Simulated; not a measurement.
# LaMg3: response to strain, part 2 of 2

Aim: deform LaMg3 (equal xx and yy strain of +1 %) and compute stress, forces and field gradients with LAPW, PAW and all-electron datasets made for the crystal.

DFT LDA; a database cell (COD). «Crystal datasets» are all-electron PAW datasets made for this crystal. The steps go on from the part before.

### Step 5. All-electron PAW on datasets made for the crystal

Input file input.yaml:

```yaml
crystal:
  lattice:
    - [0.0, 3.783965, 3.7465]
    - [3.783965, 0.0, 3.7465]
    - [3.783965, 3.783965, 0.0]
  atoms:
    - { symbol: La, position: [0.0, 0.0, 0.0] }
    - { symbol: Mg, position: [0.5, 0.5, 0.5] }
    - { symbol: Mg, position: [0.25, 0.25, 0.25] }
    - { symbol: Mg, position: [0.75, 0.75, 0.75] }
kpoints:
  mp_grid: { grid: [9, 9, 9] }
scf:
  occupations: { method: fermi_dirac, width: 0.03 }
hamiltonian:
  xc: lda
  pseudopotentials: { kind: all_electron, datasets: crystal }
output:
  forces: true
  stress: true
  eigenvalues: true
  efg: { contact_densities: true }
```

Command:

```console
$ dft run input.yaml --threads 1 --pin off --max-ram 4096MiB --backend cpu --events-out ev --progress --plain --runs-dir out
```

The program printed:

```text
hamiltonian.pseudopotentials.datasets: crystal makes datasets for this crystal and solves the spheres of its atoms anew in each pass: cutoff 240.0 eV, the density's 960.0 eV; for an error of 0.50 meV an atom under PBE, 2.0 meV for the cell; an energy difference from a run of another recipe may be off by several times the error for the cell, under r2SCAN by more, where some 0.1 meV an atom stays at smaller errors; Mg in spheres of 1.376 Å, 2 of its electrons in bands; La in spheres of 1.376 Å, 11 of its electrons in bands
band count auto-derived: 21 (N_el = 17.0; filled up to band 9; 13 by the electrons, moments and atoms)
La: output.efg is read without spin–orbit coupling, which moves field gradients at and beside such atoms by some per cent and up to a factor of two; PAW files take it under magnetization.noncollinear and magnetization.spin_orbit
Engine: dft
Pseudopotentials: kind: all_electron
Pseudopotential: La, paw, valence charge 11, recommended cutoff 240 eV (normal), Koelling and Harmon's equation, gaussian nucleus
Pseudopotential: Mg, paw, valence charge 2, recommended cutoff 240 eV (normal), Koelling and Harmon's equation, gaussian nucleus
Functional definition: SPW92
  exchange = slater_x
  correlation = pw_c
Crystal: 4 atoms, lattice volume = 107.288 Å³
Basis set: ecut = 240 eV, 925 PW (Γ)
Bands: 21, of which v1, the nominal top of the filled ones, is band 9 counted from 1 (8 counted from 0)
Symmetry: 16 space group operations
Space group: I4/mmm (ITA 139), of the structure as read, at distance tolerance 4.8e-5 Å
k-points: 75 of 729
Non-local potential: La, projectors of the file, l = 0: 2, l = 1: 2, l = 2: 1, l = 3: 2
Non-local potential: Mg, projectors of the file, l = 0: 1, l = 1: 1
PAW form: soft (Blöchl's): semilocal exchange-correlation on the pseudo side does not see the compensation charge
PAW one-centre angular grid: La, 590 points (default); XC on its mesh's 1849 points in the sphere
PAW one-centre angular grid: Mg, 110 points (default); XC on its mesh's 2015 points in the sphere
Initial density: superposition of atomic densities (neutral atoms: chi_scale 0, normalization atom)
Initial wavefunctions: pseudopotential atomic-orbital guess
Functional: x = slater, c = lda
iter 1 solved again at ethr=4.15e-3 eV; its pass at ethr=1.00e-1 eV (dr2=7.06e-1 eV) is discarded
SCF iter   1: F=—  HF=-247222.835505 eV  |F-HF|=—  |Δ(HF+E_count)|=         —  Δρ=1.48e-2  dr2=6.74e-1  ethr=4.15e-3  ⟨swp⟩=2.1  Hψ=10431  notcnv=0
preconditioner: auto → Kerker (q_TF=auto, 2.007 Å⁻¹)  [metal: Δε(μ)=0.012 eV  Ē_g=3.401 eV  σ=0.030 eV  W_gap=0.10  n_scr=14 (ndim 8)  ℏωp=10.8 eV  f_vac=0.006  D(μ)=3.40/eV (n_scr^D=26)]
SCF iter   2: F=—  HF=-247222.653549 eV  |F-HF|=—  |Δ(HF+E_count)|=   1.82e-1  Δρ=9.14e-3  dr2=1.94e-1  ethr=3.97e-3  ⟨swp⟩=2.2  Hψ=3166  notcnv=0
SCF iter   3: F=—  HF=-247222.587386 eV  |F-HF|=—  |Δ(HF+E_count)|=   6.62e-2  Δρ=3.32e-3  dr2=2.12e-2  ethr=1.14e-3  ⟨swp⟩=3.1  Hψ=4590  notcnv=1
iter 4 solved again at ethr=1.07e-5 eV; its pass at ethr=1.25e-4 eV (dr2=1.82e-3 eV) is discarded
SCF iter   4: F=—  HF=-247222.580184 eV  |F-HF|=—  |Δ(HF+E_count)|=   7.20e-3  Δρ=1.08e-3  dr2=1.75e-3  ethr=1.07e-5  ⟨swp⟩=2.9  Hψ=7339  notcnv=0  defer=12
SCF iter   5: F=—  HF=-247222.579424 eV  |F-HF|=—  |Δ(HF+E_count)|=   7.60e-4  Δρ=4.67e-4  dr2=3.35e-4  ethr=1.03e-5  ⟨swp⟩=2.1  Hψ=2421  notcnv=0  defer=8
SCF iter   6: F=—  HF=-247222.579249 eV  |F-HF|=—  |Δ(HF+E_count)|=   1.75e-4  Δρ=9.25e-5  dr2=2.03e-5  ethr=1.97e-6  ⟨swp⟩=3.5  Hψ=2682  notcnv=0  defer=6
SCF iter   7: F=—  HF=-247222.579244 eV  |F-HF|=—  |Δ(HF+E_count)|=   5.31e-6  Δρ=2.65e-5  dr2=2.14e-6  ethr=1.19e-7  ⟨swp⟩=3.3  Hψ=2479  notcnv=0  defer=3
SCF iter   8: F=—  HF=-247222.579243 eV  |F-HF|=—  |Δ(HF+E_count)|=   2.58e-7  Δρ=6.12e-6  dr2=7.28e-8  ethr=1.26e-8  ⟨swp⟩=4.0  Hψ=2905  notcnv=0  defer=2
SCF iter   9: F=—  HF=-247222.579267 eV  |F-HF|=—  |Δ(HF+E_count)|=   2.40e-5  Δρ=7.08e-6  dr2=1.34e-8  ethr=4.28e-10  ⟨swp⟩=4.5  Hψ=3325  notcnv=0  defer=2
SCF iter  10: F=-247222.579267 eV  HF=-247222.579267 eV  |F-HF|=3.64e-9  |Δ(HF+E_count)|=   5.03e-9  Δρ=8.47e-7  dr2=1.53e-9  ethr=7.87e-11  ⟨swp⟩=3.3  Hψ=2549  notcnv=0  defer=2
SCF 1 converged in 10 iterations: F = -247222.579268 eV  dr2 = 1.53e-9
  Residual-converged pass: ⟨swp⟩=4.1  Hψ=3233  notcnv=0  max |occ|·‖R‖ = 6.6e-6 eV (tolerance 6.7e-6 eV)  dr2=1.96e-9  dr2_onsite=7.41e-9  max |Δocc| = 8.2e-10
SCF converged after 10 iterations
Free energy (F): -247222.579268 eV
Harris-Foulkes:  -247222.579268 eV  (|F-HF|=3.64e-9)
Internal energy: -247222.569446 eV  (E = F + TS)
E sigma→0 (E₀):  -247222.574357 eV
Entropy (-TS):   -0.009821 eV (-2.455 meV/atom)
Past the cutoff: the bands carry plane waves up to 1.75 times it, of which those up to 1.5 times it add -0.000038 eV an atom, each by itself; the spheres take 0.000030 eV an atom off the energy for waves past 1.75 times it
By the cutoff:   a pressure is off by up to 0.004 GPa (1.2 times the spheres' own share and the shells' term, over an atom's volume, and 0.004 GPa: a bound that held against runs at twice the plane waves)
Past the cutoffs: a stress includes 0.0002 GPa for waves and charges beyond them, in addition to the slope of what the spheres take
In the spheres:  the bands' charges fall short by 9.9e-8 e at most (sound up to 1e-3)
Fermi energy:    7.937155 eV
--- Per-component energies (eV) ---
  The terms above E_closure are by the made datasets' own strengths, without shells solved beside the bands.
--- Forces (eV/Å), atoms counted from 1 ---
  atom   1  La    -0.00000000     0.00000000     0.00000000
  atom   2  Mg     0.00000000     0.00000000    -0.00000000
  atom   3  Mg    -0.00000000     0.00000000     0.00000000
  atom   4  Mg     0.00000000     0.00000000     0.00000000
  max |Σ_I F_I| component: 1.73e-18 eV/Å
--- Stress (GPa, compression-positive) ---
       -3.076222       0.000000       0.000000
        0.000000      -3.076222       0.000000
        0.000000       0.000000      -2.814680
  P = ⅓ Tr σ = -2.9890 GPa (-29.890 kbar)
--- PAW observables at the nuclei: V_zz in 10²¹ V/m², potentials from the cell's mean, atoms counted from 1 ---
  atom   1  La V_zz =    -0.452539   η = 0.0000   by run symmetry: allowed
            electrostatic potential = -9865.442301 V   contact ρ = 2237951.454111 e/Å³
  atom   2  Mg V_zz =    -0.024691   η = 0.0000   by run symmetry: allowed
            electrostatic potential = -1098.835766 V   contact ρ = 7721.317943 e/Å³
  atom   3  Mg V_zz =    +0.000529   η = 0.0000   by run symmetry: allowed
            electrostatic potential = -1099.006093 V   contact ρ = 7723.797538 e/Å³
  atom   4  Mg V_zz =    +0.000529   η = 0.0000   by run symmetry: allowed
            electrostatic potential = -1099.006093 V   contact ρ = 7723.797538 e/Å³
--- Band table (eV; the first three rows and the last of 75) ---
  k-point 0: bands = ["-25.0384", "-8.7054", "-8.7054", "-8.7005", "2.2438", "7.1521", "7.1521", "7.1526", "8.6452", "8.7132", "8.7574", "9.0144", "9.0144", "9.0406", "9.5639", "9.5639", "9.5663", "10.6533", "10.6533"]
  k-point 1: bands = ["-25.0382", "-8.7122", "-8.7065", "-8.7026", "2.3657", "6.8248", "7.1935", "7.1974", "8.4195", "8.4505", "8.7888", "8.9991", "9.2624", "9.2797", "9.5650", "9.5654", "9.5680", "10.3803", "10.8880"]
  k-point 2: bands = ["-25.0375", "-8.7317", "-8.7092", "-8.7055", "2.7180", "6.1832", "7.2205", "7.2390", "8.2590", "8.2689", "8.6102", "9.2321", "9.4328", "9.4415", "9.5666", "9.5668", "9.5714", "10.0519", "11.4269"]
  k-point 74: bands = ["-25.0356", "-8.7619", "-8.7324", "-8.7280", "4.5793", "5.2852", "5.5446", "7.4090", "7.6028", "9.0989", "9.2578", "9.4341", "9.4835", "9.4905", "9.5083", "9.5560", "9.5823", "9.6158", "9.7270"]
```

Run time: 25 s. Hardware: 1 thread of Arm Neoverse V1, shared host; peak memory 0.68 GiB.

Read from it: pressure -2.99 GPa; no gap; Vzz La1 -0.45 (η = 0.00), Mg2 -0.02 (η = 0.00), Mg3 0 (by symmetry or below 0.004) (10²¹ V/m²).

### Step 6. Side by side

Stress (GPa, compression positive):

| method | xx | yy | zz | yz | xz | xy |
| --- | --- | --- | --- | --- | --- | --- |
| LAPW | -3.07 | -3.07 | -2.81 | 0.00 | 0.00 | 0.00 |
| PAW | -3.10 | -3.10 | -2.83 | 0.00 | 0.00 | 0.00 |
| crystal datasets | -3.08 | -3.08 | -2.81 | 0.00 | 0.00 | 0.00 |

```
          method  pressure (GPa)  Vzz La1 (10²¹ V/m²)  Vzz Mg2 (10²¹ V/m²)  SCF cycles, by the record's count
            LAPW           -2.99                    –                    –                                 10
             PAW           -3.01                -0.44                -0.02                                  7
crystal datasets           -2.99                -0.45                -0.02                                 10
```

### Step 7. Results

The summary covers parts 1 to 2.

```
                                 quantity                                              value
                                 pressure  LAPW -2.99, PAW -3.01, crystal datasets -2.99 GPa
largest shear or deviatoric stress (LAPW)                                           0.17 GPa
```

In words: The largest part of the stress beyond the pressure is 0.17 GPa in size, in the zz component; the atoms are carried along and not relaxed. No run of the undeformed cell stands beside it, so pressure and stress hold what the given cell had before the change, as far as its symmetry allows. PAW: stress within 0.03 GPa of LAPW. Crystal datasets: stress within 0.01 GPa of LAPW. Spin-orbit coupling is left out, though the cell holds La; in elements this heavy it can shift bands and gaps by tenths of an eV.
